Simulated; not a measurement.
# C3H11AlN2: a spread of methods and bases, part 2 of 2

Gaussian basis; the settings change from run to run. The steps go on from the part before.

**6. wB97X-V/STO-3G**

in.yaml

```yaml
crystal:
  periodic: [false, false, false]
  atoms:
    - {symbol: C, position_ang: [0.731739, -0.762629, -1.621592]}
    - {symbol: C, position_ang: [-0.322735, -0.657705, -0.518962]}
    - {symbol: C, position_ang: [-0.271392, -1.874796, 0.403839]}
    - {symbol: Al, position_ang: [-0.215240, 1.041842, 0.468270]}
    - {symbol: N, position_ang: [-0.453163, 1.077038, 2.225756]}
    - {symbol: N, position_ang: [0.124132, 2.563217, -0.378676]}
    - {symbol: H, position_ang: [1.746591, -0.768491, -1.210285]}
    - {symbol: H, position_ang: [0.616997, -1.689121, -2.198236]}
    - {symbol: H, position_ang: [0.677048, 0.068608, -2.330410]}
    - {symbol: H, position_ang: [-1.308168, -0.656220, -1.008270]}
    - {symbol: H, position_ang: [-1.065993, -1.857397, 1.155527]}
    - {symbol: H, position_ang: [-0.378679, -2.810186, -0.159583]}
    - {symbol: H, position_ang: [0.681424, -1.934417, 0.940168]}
    - {symbol: H, position_ang: [-0.428066, 1.893026, 2.814324]}
    - {symbol: H, position_ang: [-0.628107, 0.257838, 2.783780]}
    - {symbol: H, position_ang: [0.186650, 3.474686, 0.043611]}
    - {symbol: H, position_ang: [0.287861, 2.634310, -1.369161]}
basis:
  gaussian: {orbitals: STO-3G}
hamiltonian: {xc: {name: wB97X-V}}
output: {forces: true}
```

Launch:

```console
$ dft run in.yaml --threads 4 --pin off --events-out ev --progress --plain --max-ram 11315MiB
```

The log of the run (excerpt; [...] marks lines left out):

```text
Functional definition: wB97X-V
  name "wB97X-V"
  cite "Mardirossian & Head-Gordon, Phys. Chem. Chem. Phys. 16, 9904 (2014) doi:10.1039/C3CP54374A"
  cite "Becke, J. Chem. Phys. 107, 8554 (1997) doi:10.1063/1.475007"
  cite "Vydrov & Van Voorhis, J. Chem. Phys. 133, 244103 (2010) doi:10.1063/1.3521275"
[...]
      + integral(e_c_pw_opposite_spin*poly(b97_u_opposite, cos0, cos1)) + vv10(b, c)
597 factors; integrals over basis functions are off by at most 8.6e-5 eV
254 factors; integrals over basis functions are off by at most 2.0e-6 eV
[...]
mean field -12709.96815364 eV, -467.0827145203 hartree, gradient 8.6e-5 eV, S^2 0.000000; 0 other end points of the search recorded, 0 dependent functions left out
[...]
reference -12709.96815214 eV, -467.0827144653 hartree; 28, 28 occupied and 17, 17 virtual orbitals, 597 factors
Total energy: -12709.96815214 eV, -467.0827144653 hartree
[...]
Atom 7 at     0.616997    -1.689121    -2.198236 Å, force    -0.012056    -0.142370    -0.094397 eV/Å
Atom 8 at     0.677048     0.068608    -2.330410 Å, force    -0.090434     0.220415    -0.124499 eV/Å
Atom 9 at    -1.308168    -0.656220    -1.008270 Å, force    -0.092142    -0.136276    -0.118619 eV/Å
Atom 10 at    -1.065993    -1.857397     1.155527 Å, force    -0.202710     0.068051     0.139637 eV/Å
Atom 11 at    -0.378679    -2.810186    -0.159583 Å, force    -0.018053    -0.151586    -0.086886 eV/Å
Atom 12 at     0.681424    -1.934417     0.940168 Å, force     0.205226     0.007459     0.095504 eV/Å
Atom 13 at    -0.428066     1.893026     2.814324 Å, force     0.040480     1.105739     0.763032 eV/Å
Atom 14 at    -0.628107     0.257838     2.783780 Å, force    -0.235383    -1.079796     0.755698 eV/Å
Atom 15 at     0.186650     3.474686     0.043611 Å, force     0.079731     1.202080     0.588336 eV/Å
Atom 16 at     0.287861     2.634310    -1.369161 Å, force     0.216425     0.101948    -1.322241 eV/Å
Dipole moment:    -0.022670     0.177812     0.086003 e Å
```

Run time: 4.4 s. Hardware: 4 threads of Arm Neoverse V1, shared host.

Largest force 2.984 eV/Å, dipole 0.95 D.

**7. B97M-V/6-31G**

Changes to in.yaml since step 6:

```diff
@@ -21,4 +21,3 @@
 basis:
-  gaussian: {orbitals: STO-3G}
-hamiltonian: {xc: {name: wB97X-V}}
-output: {forces: true}
+  gaussian: {orbitals: 6-31G}
+hamiltonian: {xc: {name: B97M-V}}
```

Launched as before.

The log of the run (excerpt; [...] marks lines left out):

```text
Functional definition: B97M-V
  name "B97M-V"
  cite "Mardirossian & Head-Gordon, J. Chem. Phys. 142, 074111 (2015) doi:10.1063/1.4907719"
  cite "Becke, J. Chem. Phys. 107, 8554 (1997) doi:10.1063/1.475007"
  cite "Vydrov & Van Voorhis, J. Chem. Phys. 133, 244103 (2010) doi:10.1063/1.3521275"
  # Of w^i u^j: cxij and so on, Table III.
[...]
  gx(w, u) = cx00 + cx01*u + cx02*u^2 + (cx10 + cx11*u)*w
  gss(w, u) = css00 + css02*u^2 + css10*w + (css32*w^3 + css42*w^4)*u^2
  gos(w, u) = cos00 + cos01*u + cos03*u^3 + cos10*w + cos32*w^3*u^2
[...]
      + integral(e_c_pw_mod_opposite_spin*gos(b97_w_opposite, b97_u_opposite)) + vv10(b, c)
1135 factors; integrals over basis functions are off by at most 2.4e-4 eV
[...]
mean field -12865.10116190 eV, -472.7837474210 hartree, gradient 6.7e-5 eV, S^2 0.000000; 0 other end points of the search recorded, 0 dependent functions left out
reference -12865.10122410 eV, -472.7837497067 hartree; 28, 28 occupied and 52, 52 virtual orbitals, 1135 factors
Total energy: -12865.10122410 eV, -472.7837497067 hartree
```

It took 5.5 s on 4 threads of Arm Neoverse V1, shared host; peak memory 0.25 GiB.

**8. B2GP-PLYP/6-31G***

Set apart from the defaults: charge +1, multiplicity 2.

Changes to in.yaml since step 7:

```diff
@@ -21,3 +21,5 @@
 basis:
-  gaussian: {orbitals: 6-31G}
-hamiltonian: {xc: {name: B97M-V}}
+  gaussian: {orbitals: "6-31G*"}
+total_charge: 1
+magnetization: {spin_polarized: true, initial_magnetization: 1}
+hamiltonian: {xc: {name: B2GP-PLYP}}
```

The command is unchanged.

The log of the run (excerpt; [...] marks lines left out):

```text
Functional definition: B2GP-PLYP
  name "B2GP-PLYP"
  cite "Karton, Tarnopolsky, Lamère, Schatz & Martin, J. Phys. Chem. A 112, 12868 (2008) doi:10.1021/jp801805p"
  cite "Becke, Phys. Rev. A 38, 3098 (1988) doi:10.1103/PhysRevA.38.3098"
  cite "Lee, Yang & Parr, Phys. Rev. B 37, 785 (1988) doi:10.1103/PhysRevB.37.785"
[...]
1221 factors; integrals over basis functions are off by at most 7.9e-4 eV
[...]
mean field -12837.74034206 eV, -471.7782558379 hartree, gradient 2.5e-6 eV, S^2 0.809034; 10 other end points of the search recorded, 0 dependent functions left out
10 core orbitals not correlated: weight in the atoms' cores, before any rotation towards them, 1.000 or more for the frozen orbitals, at most 0.000 for the correlated occupied ones
reference -12837.74046673 eV, -471.7782604194 hartree; 18, 17 occupied and 88, 89 virtual orbitals, 1221 factors
second order -24.04263573 eV of doubles, -0.00000000 eV of singles
Total energy: -12846.39581559 eV, -472.0963386233 hartree
```

It took 26 s on 4 threads of Arm Neoverse V1, shared host; peak memory 0.52 GiB.

⟨S²⟩ 0.809.

**9. r2SCANh/aug-pcseg-2**

This run has atoms shaken by 0.03 Å, D4 dispersion.

in.yaml

```yaml
crystal:
  periodic: [false, false, false]
  atoms:
    - {symbol: C, position_ang: [0.722845, -0.711663, -1.598424]}
    - {symbol: C, position_ang: [-0.313526, -0.612198, -0.493822]}
    - {symbol: C, position_ang: [-0.284519, -1.879824, 0.426432]}
    - {symbol: Al, position_ang: [-0.255125, 1.052756, 0.498792]}
    - {symbol: N, position_ang: [-0.478241, 1.077115, 2.242950]}
    - {symbol: N, position_ang: [0.180641, 2.583064, -0.374523]}
    - {symbol: H, position_ang: [1.794518, -0.801635, -1.228974]}
    - {symbol: H, position_ang: [0.657821, -1.707510, -2.246964]}
    - {symbol: H, position_ang: [0.639327, 0.073959, -2.330166]}
    - {symbol: H, position_ang: [-1.267344, -0.694584, -0.997358]}
    - {symbol: H, position_ang: [-1.066403, -1.841007, 1.162179]}
    - {symbol: H, position_ang: [-0.378001, -2.830432, -0.135559]}
    - {symbol: H, position_ang: [0.644762, -1.949986, 0.909773]}
    - {symbol: H, position_ang: [-0.368645, 1.928883, 2.784786]}
    - {symbol: H, position_ang: [-0.636474, 0.243707, 2.770126]}
    - {symbol: H, position_ang: [0.172877, 3.450364, -0.038203]}
    - {symbol: H, position_ang: [0.246345, 2.610244, -1.335614]}
basis:
  gaussian: {orbitals: aug-pcseg-2}
hamiltonian: {xc: {name: r2SCANh}, dispersion: d4}
output: {forces: true}
```

Same command.

The log of the run (excerpt; [...] marks lines left out):

```text
Functional definition: r2SCANh
  name "r2SCANh"
  cite "Bursch, Neugebauer, Ehlert & Grimme, J. Chem. Phys. 156, 134105 (2022) doi:10.1063/5.0086040"
  cite "Furness, Kaplan, Ning, Perdew & Sun, J. Phys. Chem. Lett. 11, 8208 (2020) doi:10.1021/acs.jpclett.0c02405"
  cite "Furness, Kaplan, Ning, Perdew & Sun, J. Phys. Chem. Lett. 11, 9248 (2020) doi:10.1021/acs.jpclett.0c03077"
  parent r2scan
[...]
1967 factors; their error is unknown
[...]
mean field -12867.37136105 eV, -472.8671757011 hartree, gradient 5.7e-5 eV, S^2 0.000000; 0 other end points of the search recorded, 0 dependent functions left out
[...]
reference -12867.37138945 eV, -472.8671767445 hartree; 28, 28 occupied and 505, 505 virtual orbitals, 1967 factors
Total energy: -12867.47066329 eV, -472.8708249910 hartree
Atom 0 at     0.722845    -0.711663    -1.598424 Å, force     1.508885    -2.604007    -0.887543 eV/Å
[...]
Atom 7 at     0.657821    -1.707510    -2.246964 Å, force    -0.302844     1.740043     1.320653 eV/Å
Atom 8 at     0.639327     0.073959    -2.330166 Å, force     0.191087     0.471550    -0.140328 eV/Å
Atom 9 at    -1.267344    -0.694584    -0.997358 Å, force    -0.560944     0.298396    -0.217388 eV/Å
Atom 10 at    -1.066403    -1.841007     1.162179 Å, force    -0.355917    -0.068601     0.392714 eV/Å
Atom 11 at    -0.378001    -2.830432    -0.135559 Å, force    -0.177869     0.537948     0.027687 eV/Å
Atom 12 at     0.644762    -1.949986     0.909773 Å, force     1.303847    -0.035888     0.917361 eV/Å
Atom 13 at    -0.368645     1.928883     2.784786 Å, force    -0.162161    -0.709739     0.110667 eV/Å
Atom 14 at    -0.636474     0.243707     2.770126 Å, force    -0.027582     0.093939     0.476698 eV/Å
Atom 15 at     0.172877     3.450364    -0.038203 Å, force    -0.014899     4.033248     1.716725 eV/Å
Atom 16 at     0.246345     2.610244    -1.335614 Å, force     0.202092    -0.025684    -2.179542 eV/Å
Dipole moment:    -0.086115     0.098666     0.081251 e Å
```

Wall time 45 s (4 threads of Arm Neoverse V1, shared host); peak memory 3.5 GiB.

Largest force 4.824 eV/Å, dipole 0.74 D.

**10. SVWN5/STO-3G**

Set apart from the defaults: multiplicity 3, restricted open-shell orbitals, atoms shaken by 0.08 Å, density fitting with cc-pVTZ-jkfit, a grid of angular degree 23, relativity set to scalar, high accuracy.

in.yaml

```yaml
crystal:
  periodic: [false, false, false]
  atoms:
    - {symbol: C, position_ang: [0.709536, -0.713768, -1.676492]}
    - {symbol: C, position_ang: [-0.285822, -0.671747, -0.473731]}
    - {symbol: C, position_ang: [-0.302319, -1.826731, 0.512221]}
    - {symbol: Al, position_ang: [-0.277166, 0.988367, 0.510694]}
    - {symbol: N, position_ang: [-0.495029, 1.022193, 2.120049]}
    - {symbol: N, position_ang: [0.181271, 2.542961, -0.279283]}
    - {symbol: H, position_ang: [1.743759, -0.739275, -1.262017]}
    - {symbol: H, position_ang: [0.663319, -1.682098, -2.061276]}
    - {symbol: H, position_ang: [0.741671, 0.069798, -2.215406]}
    - {symbol: H, position_ang: [-1.255296, -0.699413, -0.954491]}
    - {symbol: H, position_ang: [-1.005350, -1.910108, 1.256046]}
    - {symbol: H, position_ang: [-0.403873, -2.753558, -0.151675]}
    - {symbol: H, position_ang: [0.736962, -1.840247, 0.959602]}
    - {symbol: H, position_ang: [-0.228983, 1.823732, 3.023126]}
    - {symbol: H, position_ang: [-0.611679, 0.186941, 2.854505]}
    - {symbol: H, position_ang: [0.296350, 3.500614, 0.025374]}
    - {symbol: H, position_ang: [0.242108, 2.564384, -1.262479]}
basis:
  gaussian: {orbitals: STO-3G, fitting: {mean_field: cc-pVTZ-jkfit}, final_grid: {core_spheres: 8, valence_spheres: 7, degree: 23}}
magnetization: {spin_polarized: false, initial_magnetization: 2}
hamiltonian: {xc: {name: SVWN5}, pseudopotentials: {relativity: scalar}}
accuracy: high
```

The command is unchanged.

The log of the run (excerpt; [...] marks lines left out):

```text
Functional definition: SVWN5
  name "SVWN5"
  cite "Dirac, Proc. Camb. Phil. Soc. 26, 376 (1930) doi:10.1017/S0305004100016108"
  cite "Slater, Phys. Rev. 81, 385 (1951) doi:10.1103/PhysRev.81.385"
  cite "Vosko, Wilk & Nusair, Can. J. Phys. 58, 1200 (1980) doi:10.1139/p80-159"
[...]
846 factors; integrals over basis functions are off by at most 8.4e-4 eV
[...]
mean field -12628.16671279 eV, -464.0765670162 hartree, gradient 3.4e-8 eV, S^2 2.000000; 8 other end points of the search recorded, 0 dependent functions left out
reference -12628.16671630 eV, -464.0765671453 hartree; 29, 27 occupied and 16, 18 virtual orbitals, 846 factors
Total energy: -12628.16671630 eV, -464.0765671453 hartree
Relativity: scalar
```

Wall time 2 s (4 threads of Arm Neoverse V1, shared host).

**11. All runs side by side**

```tsv
level	charge	multiplicity	geometry	functions	energy (eV)	time
revPBE/6-31G*	0	1	scaled	116	-12860.880	1.4 s
wB97/def2-TZVP	0	1	relaxed	258	-12871.139	53 s
PBEsol/6-31G*	0	1	relaxed	116	-12817.272	1.8 s
RPBE/6-31G*	0	3	relaxed	116	-12864.402	20 s
wB97X-V/STO-3G	0	1	relaxed	45	-12709.968	4.4 s
B97M-V/6-31G	0	1	relaxed	80	-12865.101	5.5 s
B2GP-PLYP/6-31G*	1	2	relaxed	116	-12846.396	26 s
r2SCANh/aug-pcseg-2	0	1	shaken	533	-12867.471	45 s
SVWN5/STO-3G	0	3	shaken	45	-12628.167	2 s
```

**12. Summary of results**

This closing draws on all 2 parts.

```
                                         quantity                 value
                                             runs                     9
                                         quickest  revPBE/6-31G*, 1.4 s
                                          slowest  wB97/def2-TZVP, 53 s
spread of total energies, same state and geometry              161.2 eV
                  dipole, same state and geometry        0.70 to 0.95 D
```

**Reading.** Run time spans a factor of 36, from revPBE/6-31G* to wB97/def2-TZVP. The jobs differ in tasks and options as well as level. Total energies at one charge and spin differ by 161 eV between levels, so only differences within one level mean anything. At the PBE0-D4/def2-TZVP geometry and in the same state, the sound runs without point charges leave forces up to 2.98 eV/Å (wB97X-V/STO-3G), against 4.8 eV/Å where the atoms were moved. At that geometry and state the dipole changes by 37 % between the lowest and highest value.
